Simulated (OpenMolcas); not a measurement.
# Pd⁴⁺ among point charges: CASSCF and CASPT2 levels and susceptibility, part 2 of 2

How does a field of 6 point charges split the states of Pd⁴⁺, and what χT follows?

OpenMolcas 26.06; ANO-RCC-VDZP, DKH2, active space 6 electrons in 5 orbitals (4d), orbitals: per spin and parity. Surroundings: 6 point charges of -1 e arranged as a trigonal antiprism (D3d), 2.34 Å from the ion, with a polar angle of 49.8° against the regular 54.74°. The steps go on from the part before.

### 7 CASPT2: IPEA 0.25, imaginary shift 0.1 (closed shells correlated: 4s 4p)

Contents of a.inp:

```
>>> COPY JOB001 $Project.JobIph
&CASPT2
Multistate=5 1 2 3 4 5
NoMult
Frozen=8 6
IPEA=0.25
Imaginary=0.1
MaxIter=60
WThr=0.0 0.3 0.05
PrWF=0.5
NoMix
>>> COPY JOB002 $Project.JobIph
&CASPT2
Multistate=45 1 2 3 4 5 6 7 8 9 10 11 12 13 14 15 16 17 18 19 20 21 22
23 24 25 26 27 28 29 30 31 32 33 34 35 36 37 38 39 40 41 42 43 44 45
NoMult
Frozen=8 6
IPEA=0.25
Imaginary=0.1
MaxIter=60
WThr=0.0 0.3 0.05
PrWF=0.5
NoMix
>>> COPY JOB003 $Project.JobIph
&CASPT2
Multistate=50 1 2 3 4 5 6 7 8 9 10 11 12 13 14 15 16 17 18 19 20 21 22
23 24 25 26 27 28 29 30 31 32 33 34 35 36 37 38 39 40 41 42 43 44 45 46
47 48 49 50
NoMult
Frozen=8 6
IPEA=0.25
Imaginary=0.1
MaxIter=60
WThr=0.0 0.3 0.05
PrWF=0.5
NoMix
```

What it wrote:

```text
Orbital specifications:
      -----------------------

      Symmetry species                           1   2
                                                ag  au
      Frozen orbitals                            8   6
      Inactive orbitals                          1   3
      Active orbitals                            5   0
      Secondary orbitals                         7  13
      Deleted orbitals                           0   0
      Number of basis functions                 21  22
Type of calculation                        SS-CASPT2
      Fock operator                              state-specific
      IPEA shift                                 0.25
      Real shift                                 0.00
      Imaginary shift                            0.10
      The input orbitals will be transformed to quasi-canonical
Reference energy:       -5043.5978096032
      E2 (Non-variational):      -0.2501407496
      Shift correction:          -0.0000964337
      E2 (Variational):          -0.2502371834
      Total energy:           -5043.8480467865
      Residual norm:              0.0000000483
      Reference weight:           0.95492
      Contributions to the CASPT2 correlation energy
      Active & Virtual Only:         -0.0790076103
      One Inactive Excited:          -0.1180382850
      Two Inactive Excited:          -0.0530948543
Reference energy:       -5043.5978096014
      E2 (Non-variational):      -0.2502527053
      Shift correction:          -0.0000966280
      E2 (Variational):          -0.2503493334
      Total energy:           -5043.8481589348
      Residual norm:              0.0000000489
      Reference weight:           0.95487
      Contributions to the CASPT2 correlation energy
      Active & Virtual Only:         -0.0790579159
      One Inactive Excited:          -0.1180718222
      Two Inactive Excited:          -0.0531229672
::    CASPT2 Root  1     Total energy:  -5043.84804679
::    CASPT2 Root  2     Total energy:  -5043.84815893
::    CASPT2 Root  3     Total energy:  -5043.84004428
::    CASPT2 Root  4     Total energy:  -5043.83662481
::    CASPT2 Root  5     Total energy:  -5043.83652618
Orbital specifications:
      -----------------------

      Symmetry species                           1   2
                                                ag  au
      Frozen orbitals                            8   6
      Inactive orbitals                          1   3
      Active orbitals                            5   0
      Secondary orbitals                         7  13
      Deleted orbitals                           0   0
      Number of basis functions                 21  22
Type of calculation                        SS-CASPT2
      Fock operator                              state-specific
      IPEA shift                                 0.25
      Real shift                                 0.00
      Imaginary shift                            0.10
      The input orbitals will be transformed to quasi-canonical
Reference energy:       -5043.5009723213
      E2 (Non-variational):      -0.2533357557
      Shift correction:          -0.0000963269
      E2 (Variational):          -0.2534320827
      Total energy:           -5043.7544044040
      Residual norm:              0.0000005997
      Reference weight:           0.95446
      Contributions to the CASPT2 correlation energy
      Active & Virtual Only:         -0.0758156041
      One Inactive Excited:          -0.1286381409
      Two Inactive Excited:          -0.0488820108
Reference energy:       -5043.5008636681
      E2 (Non-variational):      -0.2532900250
      Shift correction:          -0.0000959684
      E2 (Variational):          -0.2533859934
      Total energy:           -5043.7542496615
      Residual norm:              0.0000006460
      Reference weight:           0.95456
      Contributions to the CASPT2 correlation energy
      Active & Virtual Only:         -0.0762530768
      One Inactive Excited:          -0.1273042549
      Two Inactive Excited:          -0.0497326933
::    CASPT2 Root  1     Total energy:  -5043.75440440
::    CASPT2 Root  2     Total energy:  -5043.75424966
::    CASPT2 Root  3     Total energy:  -5043.75426743
::    CASPT2 Root  4     Total energy:  -5043.75228228
::    CASPT2 Root  5     Total energy:  -5043.75208160
::    CASPT2 Root  6     Total energy:  -5043.75215340
::    CASPT2 Root  7     Total energy:  -5043.75114872
::    CASPT2 Root  8     Total energy:  -5043.74907576
::    CASPT2 Root  9     Total energy:  -5043.74908844
::    CASPT2 Root 10     Total energy:  -5043.74680593
::    CASPT2 Root 11     Total energy:  -5043.74683301
::    CASPT2 Root 12     Total energy:  -5043.75020000
::    CASPT2 Root 13     Total energy:  -5043.74853779
::    CASPT2 Root 14     Total energy:  -5043.74849077
::    CASPT2 Root 15     Total energy:  -5043.74227422
::    CASPT2 Root 16     Total energy:  -5043.74146593
::    CASPT2 Root 17     Total energy:  -5043.74147007
::    CASPT2 Root 18     Total energy:  -5043.74033270
::    CASPT2 Root 19     Total energy:  -5043.74042893
::    CASPT2 Root 20     Total energy:  -5043.74040742
::    CASPT2 Root 21     Total energy:  -5043.73805059
::    CASPT2 Root 22     Total energy:  -5043.73337314
::    CASPT2 Root 23     Total energy:  -5043.73345516
::    CASPT2 Root 24     Total energy:  -5043.73263226
::    CASPT2 Root 25     Total energy:  -5043.72855068
::    CASPT2 Root 26     Total energy:  -5043.72873529
::    CASPT2 Root 27     Total energy:  -5043.72556929
::    CASPT2 Root 28     Total energy:  -5043.72549087
::    CASPT2 Root 29     Total energy:  -5043.72557426
::    CASPT2 Root 30     Total energy:  -5043.72517335
Orbital specifications:
      -----------------------

      Symmetry species                           1   2
                                                ag  au
      Frozen orbitals                            8   6
      Inactive orbitals                          1   3
      Active orbitals                            5   0
      Secondary orbitals                         7  13
      Deleted orbitals                           0   0
      Number of basis functions                 21  22
Type of calculation                        SS-CASPT2
      Fock operator                              state-specific
      IPEA shift                                 0.25
      Real shift                                 0.00
      Imaginary shift                            0.10
      The input orbitals will be transformed to quasi-canonical
Reference energy:       -5043.4576004766
      E2 (Non-variational):      -0.2514924755
      Shift correction:          -0.0000932308
      E2 (Variational):          -0.2515857062
      Total energy:           -5043.7091861829
      Residual norm:              0.0000004412
      Reference weight:           0.95540
      Contributions to the CASPT2 correlation energy
      Active & Virtual Only:         -0.0742732574
      One Inactive Excited:          -0.1285814748
      Two Inactive Excited:          -0.0486377433
Reference energy:       -5043.4553072353
      E2 (Non-variational):      -0.2542054095
      Shift correction:          -0.0000966584
      E2 (Variational):          -0.2543020678
      Total energy:           -5043.7096093031
      Residual norm:              0.0000004844
      Reference weight:           0.95435
      Contributions to the CASPT2 correlation energy
      Active & Virtual Only:         -0.0740641733
      One Inactive Excited:          -0.1328032203
      Two Inactive Excited:          -0.0473380158
::    CASPT2 Root  1     Total energy:  -5043.70918618
::    CASPT2 Root  2     Total energy:  -5043.70960930
::    CASPT2 Root  3     Total energy:  -5043.70954727
::    CASPT2 Root  4     Total energy:  -5043.70738029
::    CASPT2 Root  5     Total energy:  -5043.70669096
::    CASPT2 Root  6     Total energy:  -5043.70659430
::    CASPT2 Root  7     Total energy:  -5043.70535209
::    CASPT2 Root  8     Total energy:  -5043.70293638
::    CASPT2 Root  9     Total energy:  -5043.70289161
::    CASPT2 Root 10     Total energy:  -5043.69996869
::    CASPT2 Root 11     Total energy:  -5043.69990308
::    CASPT2 Root 12     Total energy:  -5043.69894470
::    CASPT2 Root 13     Total energy:  -5043.69902140
::    CASPT2 Root 14     Total energy:  -5043.70029308
::    CASPT2 Root 15     Total energy:  -5043.69845973
::    CASPT2 Root 16     Total energy:  -5043.69817405
::    CASPT2 Root 17     Total energy:  -5043.69828881
::    CASPT2 Root 18     Total energy:  -5043.69644468
::    CASPT2 Root 19     Total energy:  -5043.69628478
::    CASPT2 Root 20     Total energy:  -5043.69177473
::    CASPT2 Root 21     Total energy:  -5043.69201075
::    CASPT2 Root 22     Total energy:  -5043.69217219
::    CASPT2 Root 23     Total energy:  -5043.68321166
::    CASPT2 Root 24     Total energy:  -5043.67942074
::    CASPT2 Root 25     Total energy:  -5043.67923779
::    CASPT2 Root 26     Total energy:  -5043.67934012
::    CASPT2 Root 27     Total energy:  -5043.67323100
::    CASPT2 Root 28     Total energy:  -5043.67315213
::    CASPT2 Root 29     Total energy:  -5043.65301550
::    CASPT2 Root 30     Total energy:  -5043.65051676
```

Time for this run: 6.2 s (1 thread of Arm Neoverse V1, shared host).

SS-CASPT2: lowest energy less the reference's lowest, -0.2503 hartree; reference weights 0.945 to 0.955.

States without spin-orbit coupling:

```csv
state,degeneracy,E (cm-1),free-ion L (%)
5E,2,0,D (100)
5A1,1,1769,D (100)
5E,2,2530,D (100)
3A2,1,20564,H (95)
3E,2,20596,H (89)
3A1,1,21030,H (95)
3E,2,21066,H (95)
3A2,1,21279,H (84)
3A2,1,21487,P (75)
3E,2,21733,H (92)
3E,2,21857,P (61)
3E,2,22229,H (90)
3A1,1,23227,F (93)
3E,2,23404,F (80)
3E,2,23634,F (55)
3A2,1,23653,F (76)
3A2,1,24154,F (92)
3E,2,25171,G (82)
3A1,1,25343,G (95)
3E,2,26218,G (96)
3A2,1,26892,G (91)
3E,2,26902,G (83)
3A1,1,26980,G (97)
1E,2,30403,I (91)
```

With spin-orbit coupling:

```csv
E (cm-1),Degeneracy,Label,2S+1,g
0,2,E,5,0.00 0.00 11.81
570,1,A1,5,
610,1,A2,5,
1120,2,E,5,0.00 0.00 4.22
1560,2,E,5,0.00 0.00 1.11
1790,1,A1,5,
2870,1,A2,5,
2990,2,E,5,0.00 0.00 0.06
3250,1,A1,5,
3340,2,E,5,0.00 0.00 4.29
4270,1,A2,5,
4390,1,A1,5,
5090,2,E,5,0.00 0.00 0.43
5170,2,E,5,0.00 0.00 2.90
5340,1,A2,5,
6040,2,E,5,0.00 0.00 4.10
6230,1,A1,5,
20810,1,A1,3,
20890,2,E,3,0.00 0.00 0.45
21040,2,E,3,0.00 0.00 0.53
21140,1,A1,3,
21200,1,A2,3,
21310,2,E,3,0.00 0.00 3.16
21710,2,E,3,0.00 0.00 8.62
```

Powder χT (cm³ K/mol): 4.37 at 2 K, 4.38 at 5 K, 4.39 at 10 K, 4.42 at 20 K, 4.51 at 50 K, 4.66 at 100 K, 4.80 at 150 K, 4.92 at 200 K, 5.01 at 250 K, 5.09 at 300 K.

### 8 The methods side by side

A. CASSCF
B. SS-CASPT2, IPEA 0.25, imaginary shift 0.1 (closed shells correlated: 4s 4p)

```csv
method,ground state,first state of that spin (cm-1),first gap with spin-orbit (cm-1),χT at 300 K
A,5E,5A1 1602,549.8,5.11
B,5E,5A1 1769,567.7,5.09
```

### 9 Summary of results

What follows sums up all 2 parts.

```
                                            quantity                                                                        value
                                              method  SS-CASPT2, IPEA 0.25, imaginary shift 0.1 (closed shells correlated: 4s 4p)
                              spin-free ground state                                               5E, 2-fold in its orbital part
first state of the same spin within the active space                                                             5A1 at 1770 cm⁻¹
                                        lowest level                                              2-fold E, g = 0.00, 0.00, 11.81
                                          next level                                                                   567.7 cm⁻¹
                                         χT at 300 K                                                               5.09 cm³ K/mol
                           effective moment at 300 K                                                                      6.38 μB
```

Cost by method:

```csv
method,time of its own steps,time with the reference
A. CASSCF,23 s,23 s
"B. SS-CASPT2, IPEA 0.25, imaginary shift 0.1, +4s 4p",6.2 s,29 s
```

Times are of one thread on a shared host.

In words: The spin-free ground state (5E) comes to 100 % from free-ion D terms and keeps the highest spin of the shell. χT at 300 K is 5.09, against 3.01 cm³ K/mol for the spin alone, so orbital moment adds to it. An active space of the d shell alone favours high spin; real ions in strong fields can be low spin. CASPT2 does not keep the components of a term degenerate, and the means are used. The field of point charges can differ much from that of real complexes. With metal d orbitals alone active, the gaps between spin states are rough; where two lie within a few thousand cm-1, their order is open. This is an electrostatic model: the charges have no orbitals.
